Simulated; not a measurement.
# AlGaN₂: a normal mode against strain, part 2 of 2

How does the energy of AlGaN2 (P3m1, No. 156; 4 atoms in the cell) change over two coordinates at once? A grid of runs gives the map.

DFT PBE, scalar-relativistic, plane waves, PAW. The steps go on from the part before.

### Step 11. The run at (−0.290 Å, 1.25 %)

Contents of input.yaml:

```yaml
crystal:
  lattice:
    - [3.2116459337, 0.0, 0.0]
    - [-1.6058229668, 2.7813669666, 0.0]
    - [0.0, 0.0, 5.2070261066]
  atoms:
    - { symbol: Al, position: [-0.0914250842, 0.0, 0.9992634812] }
    - { symbol: Ga, position: [0.7131118733, 0.3333333333, 0.4972485669] }
    - { symbol: "N", position: [0.5812421239, 0.3333333333, 0.1116591392] }
    - { symbol: "N", position: [0.0303442459, 0.0, 0.6282288226] }
basis:
  ecutwfc: 520.0
kpoints:
  mp_grid: { grid: [9, 9, 6] }
hamiltonian:
  xc: pbe
  pseudopotentials: { kind: paw, paw: { folder: soft_1 } }
scf:
  occupations: { method: gaussian, width: 0.05 }
output:
  forces: true
  stress: true
  eigenvalues: true
  write_density: true
  write_potential: true
  elf: true
  volumetric_format: npy
```

On the command line:

```console
dft run input.yaml --threads 1 --pin off --max-ram 2048MiB --backend cpu --events-out ev --progress --plain --runs-dir out
```

Standard output:

```text
Warning: RAYON_NUM_THREADS=1 ignored (pool sized by the plan → 1); use --threads N
Engine: dft, x86_64-unknown-linux-gnu
Pseudopotentials: kind: paw
Pseudopotential: Al, paw, valence charge 3, recommended cutoff 420 eV (normal), <dir>
Pseudopotential: Ga, paw, valence charge 13, recommended cutoff 420 eV (normal), <dir>
Pseudopotential: N, paw, valence charge 5, recommended cutoff 420 eV (normal), <dir>
Functional definition: PBE
  parameter kappa = 0.804
  parameter beta = 0.06672455060314922
  exchange = pbe_x(kappa = kappa, mu = beta*pi^2/3)
  correlation = pbe_c(beta = beta)
Crystal: 4 atoms, lattice volume = 46.513 Å³
Basis set: ecut = 520 eV, 1237 PW (Γ), exchange–correlation on 48×48×80 points (8 copies of the dense FFT grid, shifted against one another)
Bands: 17, of which v1, the nominal top of the filled ones, is band 13 counted from 1 (12 counted from 0)
Symmetry: 1 space group operations
Space group: P1 (ITA 1), of the structure as read, at distance tolerance 3.6e-5 Å
k-points: 244 of 486 (time reversal used)
Non-local potential: Al, projectors of the file, l = 0: 2, l = 1: 2, l = 2: 1
Non-local potential: Ga, projectors of the file, l = 0: 2, l = 1: 2, l = 2: 3, l = 3: 1
Non-local potential: N, projectors of the file, l = 0: 2, l = 1: 2, l = 2: 1
PAW form: soft (Blöchl's): semilocal exchange-correlation on the pseudo side does not see the compensation charge
PAW one-centre angular grid: Al, 110 points (default); XC on 64 Gauss nodes
PAW one-centre angular grid: Ga, 590 points (default); XC on 64 Gauss nodes
PAW one-centre angular grid: N, 110 points (default); XC on 64 Gauss nodes
Initial density: superposition of atomic densities (chi_scale 0.1, normalization cell, long waves kept (reshape's long-wave potential 0.14 eV rms))
Initial wavefunctions: pseudopotential atomic-orbital guess
Functional: x = pbe(κ = 0.804, μ = 0.2195149727645171), c = pbe(β = 0.06672455060314922)
SCF iter   1: F=—  HF=-5093.600827 eV  |F-HF|=—  |Δ(HF+E_count)|=         —  Δρ=1.17e-1  dr2=6.30e0  ethr=3.10e-3  ⟨swp⟩=4.8  Hψ=19518  notcnv=0
preconditioner: auto → none  [insulator: Δε(μ)=2.977 eV  Ē_g=15.896 eV  σ=0.050 eV  W_gap=1.00  n_scr=10 (ndim 8)  ℏωp=27.8 eV  f_vac=0.000  D(μ)=0.00/eV (n_scr^D=0)  ε∞_Penn≈4.1]
SCF iter   2: F=—  HF=-5091.909585 eV  |F-HF|=—  |Δ(HF+E_count)|=    1.69e0  Δρ=3.61e-2  dr2=4.08e-1  ethr=3.10e-3  ⟨swp⟩=2.9  Hψ=10657  notcnv=0
SCF iter   3: F=—  HF=-5091.814686 eV  |F-HF|=—  |Δ(HF+E_count)|=   9.49e-2  Δρ=1.37e-2  dr2=4.69e-2  ethr=1.57e-3  ⟨swp⟩=2.8  Hψ=7960  notcnv=0
SCF iter   4: F=—  HF=-5091.807390 eV  |F-HF|=—  |Δ(HF+E_count)|=   7.30e-3  Δρ=2.84e-3  dr2=5.62e-3  ethr=1.80e-4  ⟨swp⟩=2.1  Hψ=8214  notcnv=0
SCF iter   5: F=—  HF=-5091.804787 eV  |F-HF|=—  |Δ(HF+E_count)|=   2.60e-3  Δρ=4.45e-4  dr2=4.65e-5  ethr=2.16e-5  ⟨swp⟩=2.0  Hψ=8222  notcnv=0
SCF iter   6: F=—  HF=-5091.804819 eV  |F-HF|=—  |Δ(HF+E_count)|=   3.25e-5  Δρ=1.00e-4  dr2=3.24e-6  ethr=1.79e-7  ⟨swp⟩=2.0  Hψ=5677  notcnv=0
SCF iter   7: F=—  HF=-5091.804821 eV  |F-HF|=—  |Δ(HF+E_count)|=   1.48e-6  Δρ=3.57e-5  dr2=7.35e-7  ethr=1.25e-8  ⟨swp⟩=2.0  Hψ=7190  notcnv=0
SCF iter   8: F=-5091.804820 eV  HF=-5091.804820 eV  |F-HF|=4.00e-9  |Δ(HF+E_count)|=   2.97e-7  Δρ=6.13e-6  dr2=1.27e-8  ethr=3.85e-10  ⟨swp⟩=5.8  Hψ=26030  notcnv=0
SCF 1 converged in 8 iterations: F = -5091.804820 eV  dr2 = 1.27e-8
SCF converged after 8 iterations
Free energy (F): -5091.804820 eV
Harris-Foulkes:  -5091.804820 eV  (|F-HF|=4.00e-9)
Internal energy: -5091.804820 eV  (E = F + TS)
E sigma→0 (E₀):  -5091.804820 eV
Fermi energy:    8.971826 eV
--- Per-component energies (eV) ---
  E_band       = -15.956301
  E_kinetic    = 391.569715
  E_local      = -2046.928087  (includes V_loc(G=0)·N_el)
  E_nonlocal   = -10.465344
  E_hartree    = 1172.589295
  E_xc         = -219.558105
  E_vxc        = -235.555332  (∫ρ·V_xc dr)
  E_paw        = -2721.863253  (= ΣΔE_a)
  E_vpaw       = -459.753573  (= ΣTr[D̂ρ^β])
  E_aug_tail   = -0.000037  (compensation charges beyond the density's cutoff)
  E_ewald      = -1657.149004
  E_smearing   = -0.000000  (= −TS)
  E_closure    = -0.000000  (closes the sum)
  Σ components = -5091.804820   (vs F -5091.804820, Δ=0.00e0)
--- Forces (eV/Å), atoms counted from 1 ---
  atom   1  Al     0.92753688    -0.13662438    -0.15257600
  atom   2  Ga    -1.19822008     0.16978327    -0.19960664
  atom   3  N      0.53516469     0.06372224     0.14575676
  atom   4  N     -0.26448844    -0.09687966     0.20646485
  max |Σ_I F_I| component: 3.90e-5 eV/Å
--- Stress (GPa, compression-positive) ---
       -9.106263       0.631357       1.233822
        0.631414      -6.131550      -0.061936
        1.233814      -0.061971      -6.144726
  P = ⅓ Tr σ = -7.1275 GPa (-71.275 kbar)
--- Band table (eV; the first three rows and the last of 244) ---
  k-point 0: bands = ["-7.4603", "-6.3626", "-5.4995", "-5.4934", "-5.3015", "-5.2833", "-4.4717", "1.5716", "6.7571", "6.7974", "7.4550", "7.7652", "7.9521", "9.9915", "12.8248", "16.4481", "17.3096"]
  k-point 1: bands = ["-7.3845", "-6.3837", "-5.4995", "-5.4928", "-5.3015", "-5.2831", "-4.6418", "1.9429", "6.7662", "6.8331", "7.0738", "7.4556", "7.8719", "10.5985", "12.8593", "16.3409", "17.3839"]
  k-point 2: bands = ["-7.1946", "-6.4548", "-5.4994", "-5.4903", "-5.3008", "-5.2817", "-4.9716", "2.8816", "5.7642", "6.8181", "6.9397", "7.4232", "7.7513", "11.5328", "12.8714", "16.2037", "17.3372"]
  k-point 243: bands = ["-6.7152", "-5.9537", "-5.4052", "-5.3585", "-5.2788", "-4.8057", "-3.9408", "2.3981", "3.1101", "4.5753", "5.2068", "6.3157", "6.6806", "12.8105", "13.9669", "14.5745", "16.5491"]
```

Wall time 28 s (1 thread of Intel Xeon Platinum 8259CL at 2.50GHz (Skylake/Cascade Lake), shared host); peak memory 0.6 GiB.

Density in a lattice plane of the grid's cell (edges 3.21 and 5.21 Å, at 0.000 of the third edge), which holds Al and N.

Values in e/Å³, 12 rows by 8 columns:
```
0.13 0.17 0.16 0.14 0.14 0.15 0.12 0.10
0.50 0.37 0.18 0.09 0.08 0.11 0.20 0.37
1.64 1.19 0.44 0.15 0.09 0.13 0.32 0.89
3.59 3.13 0.99 0.28 0.15 0.20 0.54 2.01
3.29 2.95 1.03 0.37 0.27 0.31 0.61 1.95
1.25 1.00 0.50 0.31 0.33 0.35 0.41 0.76
0.25 0.22 0.18 0.19 0.24 0.24 0.21 0.23
0.08 0.08 0.10 0.13 0.15 0.14 0.11 0.09
0.08 0.10 0.15 0.19 0.20 0.15 0.11 0.09
0.13 0.19 0.29 0.37 0.35 0.26 0.17 0.11
0.10 0.24 0.37 0.46 0.44 0.34 0.18 0.07
0.06 0.17 0.27 0.30 0.30 0.26 0.12 0.05
```
Columns run along the first of these edges and rows up along the second, over one cell in 8 and 12 even steps from the bottom left corner. Atoms in the plane (fractional): Al at (0.91, 1.00), N at (0.03, 0.63).

ELF in the same plane.

Values, 12 rows by 8 columns:
```
0.12 0.16 0.19 0.24 0.34 0.28 0.07 0.06
0.84 0.68 0.30 0.09 0.08 0.15 0.42 0.76
0.87 0.84 0.67 0.26 0.08 0.19 0.60 0.85
0.24 0.55 0.79 0.47 0.15 0.25 0.66 0.73
0.28 0.58 0.81 0.41 0.18 0.24 0.64 0.76
0.76 0.76 0.62 0.25 0.20 0.22 0.44 0.76
0.44 0.36 0.23 0.16 0.19 0.20 0.25 0.40
0.07 0.06 0.08 0.15 0.19 0.17 0.13 0.10
0.08 0.15 0.29 0.41 0.40 0.30 0.17 0.09
0.13 0.43 0.62 0.65 0.63 0.54 0.29 0.09
0.03 0.51 0.74 0.73 0.73 0.69 0.23 0.01
0.00 0.20 0.58 0.63 0.69 0.64 0.10 0.35
```
Columns run along the first of these edges and rows up along the second, over one cell in 8 and 12 even steps from the bottom left corner. Atoms in the plane (fractional): Al at (0.91, 1.00), N at (0.03, 0.63).

Both are smooth fields of the valence electrons: close to the nuclei they are not physical.

Outside the cores ELF peaks at 0.90 on the N–Al line, 0.8 Å from N; 0.85 on the N–Ga line, 0.7 Å from N; 0.84 in the shell around N, 0.7 Å from N.

Energy on the map's scale: 0.347 eV.

### Step 12. The run at (0.000 Å, 1.25 %)

Contents of input.yaml:

```yaml
crystal:
  lattice:
    - [3.2116459337, 0.0, 0.0]
    - [-1.6058229668, 2.7813669666, 0.0]
    - [0.0, 0.0, 5.2070261066]
  atoms:
    - { symbol: Al, position: [0.0, 0.0, 0.9992634812] }
    - { symbol: Ga, position: [0.6666666667, 0.3333333333, 0.4972485669] }
    - { symbol: "N", position: [0.6666666667, 0.3333333333, 0.1116591392] }
    - { symbol: "N", position: [0.0, 0.0, 0.6282288226] }
basis:
  ecutwfc: 520.0
kpoints:
  mp_grid: { grid: [9, 9, 6] }
hamiltonian:
  xc: pbe
  pseudopotentials: { kind: paw, paw: { folder: soft_1 } }
scf:
  occupations: { method: gaussian, width: 0.05 }
output:
  forces: true
  stress: true
  eigenvalues: true
```

On the command line:

```console
dft run input.yaml --threads 1 --pin off --max-ram 2048MiB --backend cpu --events-out ev --progress --plain --runs-dir out
```

Standard output (excerpt; [...] marks lines left out):

```text
[...]
SCF converged after 8 iterations
Free energy (F): -5092.117351 eV
[...]
E sigma→0 (E₀):  -5092.117351 eV
Fermi energy:    8.940107 eV
[...]
--- Forces (eV/Å), atoms counted from 1 ---
  atom   1  Al     0.00000000     0.00000000    -0.02406699
  atom   2  Ga     0.00000000     0.00000000     0.03055377
  atom   3  N      0.00000000    -0.00000000    -0.00314358
  atom   4  N     -0.00000000     0.00000000    -0.00330887
[...]
--- Stress (GPa, compression-positive) ---
       -6.399363       0.000000      -0.000000
        0.000000      -6.399363       0.000000
       -0.000000       0.000000      -6.192605
  P = ⅓ Tr σ = -6.3304 GPa (-63.304 kbar)
--- Band table (eV; the first three rows and the last of 62) ---
  k-point 0: bands = ["-7.4709", "-6.4218", "-5.4512", "-5.4512", "-5.2301", "-5.2301", "-4.4033", "1.4861", "6.7029", "6.7029", "7.6187", "7.7285", "7.7285", "10.1510", "12.8281", "17.0209", "17.8845"]
[...]
```

Wall time 6.3 s (1 thread of Intel Xeon Platinum 8259CL at 2.50GHz (Skylake/Cascade Lake), shared host); peak memory 0.43 GiB.

Energy on the map's scale: 0.035 eV.

### Step 13. The run at (0.000 Å, −1.25 %)

input.yaml: that of step 12 with these lines changed.

```diff
@@ -2,5 +2,5 @@
   lattice:
-    - [3.2116459337, 0.0, 0.0]
-    - [-1.6058229668, 2.7813669666, 0.0]
-    - [0.0, 0.0, 5.2070261066]
+    - [3.1323460341, 0.0, 0.0]
+    - [-1.566173017, 2.712691239, 0.0]
+    - [0.0, 0.0, 5.0784575608]
   atoms:
```

On the command line:

```console
dft run input.yaml --threads 1 --pin off --max-ram 2048MiB --backend cpu --events-out ev --progress --plain --runs-dir out
```

Standard output (excerpt; [...] marks lines left out):

```text
Warning: RAYON_NUM_THREADS=1 ignored (pool sized by the plan → 1); use --threads N
[...]
[... 5 set-up lines as earlier in the session ...]
[...]
Crystal: 4 atoms, lattice volume = 43.152 Å³
Basis set: ecut = 520 eV, 1141 PW (Γ), exchange–correlation on 48×48×80 points (8 copies of the dense FFT grid, shifted against one another)
Bands: 17, of which v1, the nominal top of the filled ones, is band 13 counted from 1 (12 counted from 0)
[... 2 set-up lines as earlier in the session ...]
k-points: 62 of 486 (time reversal used)
[...]
SCF iter   7: F=-5092.114476 eV  HF=-5092.114476 eV  |F-HF|=3.81e-8  |Δ(HF+E_count)|=   2.04e-6  Δρ=1.53e-5  dr2=7.49e-8  ethr=3.85e-10  ⟨swp⟩=3.1  Hψ=4490  notcnv=0
[...]
SCF converged after 7 iterations
Free energy (F): -5092.114476 eV
[...]
E sigma→0 (E₀):  -5092.114476 eV
Fermi energy:    10.180498 eV
[...]
--- Forces (eV/Å), atoms counted from 1 ---
  atom   1  Al     0.00000000     0.00000000     0.03220898
  atom   2  Ga     0.00000000     0.00000000    -0.03046730
  atom   3  N      0.00000000    -0.00000000    -0.00500382
  atom   4  N      0.00000000     0.00000000     0.00315664
[...]
--- Stress (GPa, compression-positive) ---
        7.567009       0.000000      -0.000000
        0.000000       7.567009      -0.000000
       -0.000000      -0.000000       7.360248
  P = ⅓ Tr σ = 7.4981 GPa (74.981 kbar)
--- Band table (eV; the first three rows and the last of 62) ---
  k-point 0: bands = ["-7.0574", "-5.7411", "-4.4982", "-4.4982", "-4.2180", "-4.2180", "-3.4504", "2.0373", "7.5682", "7.5682", "8.5645", "8.6983", "8.6983", "11.6621", "14.3452", "18.4759", "19.3475"]
[...]
```

Run time: 5.7 s. Hardware: 1 thread of Intel Xeon Platinum 8259CL at 2.50GHz (Skylake/Cascade Lake), shared host; peak memory 0.43 GiB.

On the map this point reads 0.038 eV.

### Step 14. The map

15 points were computed, 10 more follow by symmetry. Energies in eV, from the relaxed high-symmetry cell:

```csv
"equal normal strain along x, y and z (%) ↓, amplitude of mode 4 (182 cm⁻¹), largest displacement in the unstrained cell (Å) →",−0.290,−0.145,0.000,0.145,0.290
2.50,0.454,0.214,0.134,0.214,0.454
1.25,0.347,0.113,0.035,0.113,0.347
0.00,0.303,0.075,0.000,0.075,0.303
−1.25,0.330,0.110,0.038,0.110,0.330
−2.50,0.436,0.225,0.157,0.225,0.436
```

The pressure (GPa) at each point:

```tsv
equal normal strain along x, y and z (%) ↓, amplitude of mode 4 (182 cm⁻¹), largest displacement in the unstrained cell (Å) →	−0.290	−0.145	0.000	0.145	0.290
2.50	−12.3	−11.8	−11.6	−11.8	−12.3
1.25	−7.1	−6.6	−6.3	−6.6	−7.1
0.00	−1.0	−0.3	0.0	−0.3	−1.0
−1.25	6.3	7.2	7.5	7.2	6.3
−2.50	15.0	16.0	16.3	16.0	15.0
```

### Step 15. Results

The summary covers parts 1 to 2.

```
                                                                                                              quantity                                                                               value
                                                                                                          lowest point                                                         (0.000 Å, 0.00 %), 0.000 eV
                                                                                                highest computed point                                       (−0.290 Å, 2.50 %), 0.454 eV above the lowest
                                                                                                        pressure (GPa)  −12.3 at (−0.290 Å, 2.50 %) to 16.3 at (0.000 Å, −2.50 %); 0.0 at the lowest point
                                                                                                   time for all points                                                    4.6 min on 1 thread, shared host
                                                                            step 5, run with xc pbe96 (against step 4)                                                                             refused
step 9, run with mp_grid.grid [11, 11, 8], occupations.method tetrahedron_uncorrected, width left out (against step 8)                                                                        0.0 meV/atom
```

The lowest computed point is at (0.000 Å, 0.00 %), which is the relaxed high-symmetry cell itself. The grid shows no other well, apart from its symmetry copies. The highest computed point, (−0.290 Å, 2.50 %), lies 0.454 eV above the lowest. Round the minimum the two coordinates are nearly uncoupled. With the other coordinates free, the energies away from the reference would be the same or lower.
